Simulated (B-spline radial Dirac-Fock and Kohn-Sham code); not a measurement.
# Inner shells of Pu⁶⁵⁺

What does theory give for plutonium as Pu⁶⁵⁺? The session works out its X-ray form factor and Compton profile, the binding energy of each subshell and how cheaper methods do for the levels.

Program: B-spline radial Dirac-Fock and Kohn-Sham code, version 2. Model: a free atom or ion on a radial basis; each step names its model. All values are calculated, but those marked as tabulated.

**1. What is computed**

The Pu⁶⁵⁺ ion, configuration 1s2 2s2 2p6 3s2 3p6 3d10 4s1.

```
nuclear charge     : 94
electrons          : 29
mass number        : 244
nuclear rms radius : 5.8948 fm
```

Outer shells as boxes (Hund's rule, for the drawing alone; heavy ions are jj-coupled, and the calculation averages over the configuration):

```
[Ar] core
3d [↑↓][↑↓][↑↓][↑↓][↑↓]
4s [↑ ]
```

**2. Form factor and Compton profile**

Model: Dirac-Fock average of configuration, finite nucleus; form factor of the spherical density, Waller-Hartree incoherent function, impulse-approximation Compton profiles.

Recorded inputs:

```ini
task = scatter
Z = 94
charge = 65
configuration = 1s2 2s2 2p6 3s2 3p6 3d10 4s1
mass_number = 244
rms_radius = 5.8948  # fm
s = [0.0, 0.06, 0.07, 0.09, 0.11, 0.13, 0.16, 0.2, 0.25, 0.3, 0.37, 0.45, 0.55, 0.67, 0.82, 1.0, 1.22, 1.5, 1.83, 2.24, 2.73, 3.34, 4.09]  # 1/A
pz = [0, 0.1, 0.14, 0.2, 0.29, 0.42, 0.6, 0.86, 1.2, 1.8, 2.5, 3.6, 5.1, 7.4, 11.0, 15.0, 22.0, 31.0, 44.0, 63.0, 90.0]  # a.u.
photon_energy = [1000, 2000, 8047.8, 17479.3, 20000, 100000, 200000, 500000]  # eV
```

Main fields of the result record, rounded:

```text
{
  "status": "converged",
  "form_factor [e]": [29.0, 28.987, 28.982, 28.97, 28.956, 28.938, 28.907, 28.854, 28.773, 28.674, 28.507, 28.275, 27.928, 27.433, 26.705, 25.695, 24.303, 22.37, 20.003, 17.135, 14.053, 10.947, 8.275],
  "incoherent": [7.5405e-11, 0.013411, 0.018248, 0.030141, 0.044981, 0.062748, 0.094844, 0.14766, 0.22944, 0.32816, 0.4935, 0.71864, 1.0489, 1.5064, 2.1528, 3.0057, 4.1163, 5.5785, 7.3125, 9.4081, 11.712, 14.173, 16.656],
  "compton_total [1/a.u.]": [0.78788, 0.78782, 0.78776, 0.78763, 0.78735, 0.78677, 0.78563, 0.7833, 0.77907, 0.7687, 0.75277, 0.72258, 0.67865, 0.61492, 0.50926, 0.37977, 0.21229, 0.10614, 0.044987, 0.017243, 0.0065297],
  "shells": ["1s1/2", "2s1/2", "2p1/2", "2p3/2", "3s1/2", "3p1/2", "3p3/2", "3d3/2", "3d5/2", "4s1/2"],
  "occupation": [2.0, 2.0, 2.0, 4.0, 2.0, 2.0, 4.0, 4.0, 6.0, 1.0],
  "mean_momentum [a.u.]": [116.11, 41.36, 53.507, 42.528, 20.982, 24.848, 21.703, 25.885, 24.926, 13.287],
  "r2 [bohr^2]": 0.4961,
  "r_inverse [1/bohr]": 661.33,
  "r1 [bohr]": 3.1517,
  "coherent [b]": [559.01, 557.64, 531.16, 446.18, 419.58, 68.627, 22.177, 4.3656],
  "incoherent_cross_section [b]": [0.0080152, 0.031778, 0.46673, 1.7167, 2.0887, 8.4977, 9.2399, 7.7132]
}
```

The scattering functions against s = sin θ / λ:

```
s (1/Å)  f (e)  f / N     S(s)
      0  29.00  1.000        0
 0.0700  28.98  0.999  0.01825
  0.110  28.96  0.998  0.04498
  0.160  28.91  0.997  0.09484
  0.250  28.77  0.992   0.2294
  0.370  28.51  0.983   0.4935
  0.550  27.93  0.963    1.049
  0.820  26.70  0.921    2.153
   1.22  24.30  0.838    4.116
   1.83  20.00  0.690    7.313
   2.73  14.05  0.485    11.71
   4.09  8.275  0.285    16.66
```

**3. Binding energies**

Model: Dirac-Fock average of configuration, Delta-SCF, finite nucleus, first-order Breit with its frequency dependence, self-energy and vacuum polarisation.

The run's settings:

```ini
task = binding
```

Main fields of the result record, rounded:

```text
{
  "status": "converged",
  "shells": ["K", "L1", "L2", "L3", "M1", "M2", "M3", "M4", "M5", "N1"],
  "total_energy_parts [Ha]": [-25877.7326, 41.8976429, -4.2017947, -1.07070885, 36.9234445, -9.01702511],
  "koopmans [eV]": [126919.0, 27421.8, 26603.1, 22312.7, 9895.23, 9533.7, 8482.12, 7942.29, 7729.48, 4903.94],
  "dirac_coulomb [eV]": [126857.0, 27398.8, 26576.8, 22291.9, "-", 9529.37, 8478.99, 7937.62, 7725.37, 4903.65],
  "gaunt [eV]": [-569.458, -71.759, -119.68, -75.5555, "-", -26.6533, -16.7802, -12.872, -9.50187, -6.0029],
  "retardation [eV]": [40.8771, 6.74899, 11.6496, 11.8661, "-", 2.71982, 2.72263, 1.48157, 1.45114, 0.791379],
  "breit_frequency [eV]": [13.6567, -1.08339, -0.492585, 6.22349, "-", -0.497876, 1.44112, -0.0794845, 0.0742254, -0.0978611],
  "self_energy [eV]": [-373.474, -62.4474, -6.36798, -6.01379, "-", -2.10846, -1.84067, 0.73188, 0.203355, -5.35466],
  "vacuum_polarisation [eV]": [96.0624, 15.5082, 2.00232, -0.416669, "-", 0.564691, -0.117986, -0.136877, -0.125507, 1.32815],
  "binding [eV]": [126065.0, 27285.8, 26463.9, 22228.0, "-", 9503.4, 8464.41, 7926.75, 7717.47, 4894.32],
  "mean_radius [bohr]": [0.0132238, 0.0545371, 0.0440728, 0.0544637, 0.13962, 0.130857, 0.147919, 0.127164, 0.132241, 0.275411]
}
```

total_energy_parts: Dirac-Coulomb, Gaunt, retardation, frequency dependence, self-energy, vacuum polarisation. Blank entries are hole states that did not converge, or in which two open shells of one symmetry are about equally filled, where the average of configuration falls too low.

The binding energies by parts, in eV; the parts add up.

```
level        -ε  relaxation    Breit      QED   binding
    K  126918.5      -61.62  -514.92  -277.41  126064.6
   L1   27421.8      -22.92   -66.09   -46.94   27285.8
   L2   26603.1      -26.29  -108.52    -4.37   26463.9
   L3   22312.7      -20.80   -57.47    -6.43   22228.0
   M2    9533.7       -4.33   -24.43    -1.54    9503.4
   M3    8482.1       -3.13   -12.62    -1.96    8464.4
   M4    7942.3       -4.66   -11.47     0.60    7926.7
   M5    7729.5       -4.11    -7.98     0.08    7717.5
   N1    4903.9       -0.28    -5.31    -4.03    4894.3
```

**4. Dirac LDA, for comparison**

Model: Dirac-Kohn-Sham LDA (Slater exchange, VWN correlation), finite nucleus, spherical and without spin polarisation.

Recorded inputs:

```ini
task = binding-ladder
method = lda,vwn
relativity = dirac
```

Main fields of the result record, rounded:

```text
{
  "status": "converged",
  "shells": ["K", "L1", "L2", "L3", "M1", "M2", "M3", "M4", "M5", "N1"],
  "minus_eigenvalue [eV]": [126015.0, 27069.2, 26325.3, 22043.4, 9731.03, 9398.88, 8358.76, 7846.5, 7633.3, 4871.82],
  "delta_scf [eV]": [126860.0, 27267.0, 26573.1, 22242.4, 9813.06, 9486.41, 8436.55, 7936.64, 7720.3, 4911.73],
  "total_energy [Ha]": -25870.4717,
  "dirac_fock_binding [eV]": [126065.0, 27285.8, 26463.9, 22228.0, "-", 9503.4, 8464.41, 7926.75, 7717.47, 4894.32]
}
```

Beside the Dirac-Fock ΔSCF result with Breit and QED, in eV:

```
level        -ε    miss      ΔSCF    miss  Dirac-Fock
    K  126015.3   -49.2  126860.4  +795.9    126064.6
   L1   27069.2  -216.6   27267.0   -18.8     27285.8
   L2   26325.3  -138.7   26573.1  +109.1     26463.9
   L3   22043.4  -184.5   22242.4   +14.4     22228.0
   M2    9398.9  -104.5    9486.4   -17.0      9503.4
   M3    8358.8  -105.7    8436.6   -27.9      8464.4
   M4    7846.5   -80.2    7936.6    +9.9      7926.7
   M5    7633.3   -84.2    7720.3    +2.8      7717.5
   N1    4871.8   -22.5    4911.7   +17.4      4894.3
```

**5. The levels by non-relativistic HF**

Model: non-relativistic Hartree-Fock, average of configuration, point nucleus.

Recorded inputs:

```ini
task = binding-ladder
method = hf
relativity = nr
```

Main fields of the result record, rounded:

```text
{
  "status": "converged",
  "shells": ["1s", "2s", "2p", "3s", "3p", "3d", "4s"],
  "minus_eigenvalue [eV]": [109847.0, 22603.2, 22010.7, 8540.63, 8260.8, 7764.55, 4392.32],
  "delta_scf [eV]": [109802.0, 22586.4, 21991.9, "-", 8257.95, 7760.33, 4392.16],
  "total_energy [Ha]": -23307.1549
}
```

Blank entries are hole states that did not converge, or in which two open shells of one symmetry are about equally filled, where the average of configuration falls too low.

Beside the Dirac-Fock ΔSCF result with Breit and QED, in eV:

```
level        -ε      miss      ΔSCF      miss  Dirac-Fock
   1s  109846.8  -16217.7  109802.0  -16262.5    126064.6
   2s   22603.2   -4682.7   22586.4   -4699.4     27285.8
   2p   22010.7   -1629.2   21991.9   -1648.0     23640.0
   3p    8260.8    -549.9    8257.9    -552.8      8810.7
   3d    7764.5     -36.6    7760.3     -40.8      7801.2
   4s    4392.3    -502.0    4392.2    -502.2      4894.3
```

Spin-orbit partners are averaged with weights 2j + 1.

**6. Methods side by side**

| method | level | eigenvalue miss (%) | ΔSCF miss (%) | time |
| --- | --- | --- | --- | --- |
| Dirac LDA | K | -0.04 | +0.63 | 1.1 s |
| non-relativistic HF | 1s | -12.86 | -12.90 | 0.19 s |
| Dirac-Fock + Breit + QED | all | - | reference | 2.5 s |

Times cover the ground state and all hole states of a step, on one thread of a shared host; states solved in an earlier step are reused, and a first call can include compiling.

**7. Results**

| quantity | value |
| --- | --- |
| rms radius of the electron cloud | 0.131 bohr |
| form factor halves at | 2.7 1/Å |
| Compton profile at zero | 0.7879 1/a.u. |
| deepest level listed, K (1s) | 126064.6 eV |
| least bound, N1 (4s) | 4894.3 eV |
| ionisation energy, NIST (theoretical) | 4890.00 eV |
| Dirac LDA, K: eigenvalue / ΔSCF | 126015.3 / 126860.4 eV |
| non-relativistic HF, 1s: eigenvalue / ΔSCF | 109846.8 / 109802.0 eV |

**Reading.** f falls from 29 to half of that at s = 2.7 1/Å. Incoherent scattering outweighs coherent from 500 keV on, among the energies asked. The K (1s) level lies 61.6 eV under Koopmans' value by relaxation alone; Breit gives -514.92 and QED -277.41 eV. NIST's ionisation energy differs by -4.32 eV from the least binding energy, within its stated uncertainty. Dirac LDA misses the K level by 0.0 % with its eigenvalue and by +0.6 % with ΔSCF. Breit and QED terms, which only the reference holds, shift this level by tenths of a per cent, so the eigenvalue's nearness can be cancellation. Non-relativistic HF misses the 1s level by -12.9 % with its eigenvalue and by -12.9 % with ΔSCF, as relativity is missing. The Hartree-Fock and Dirac-Fock values hold no electron correlation.
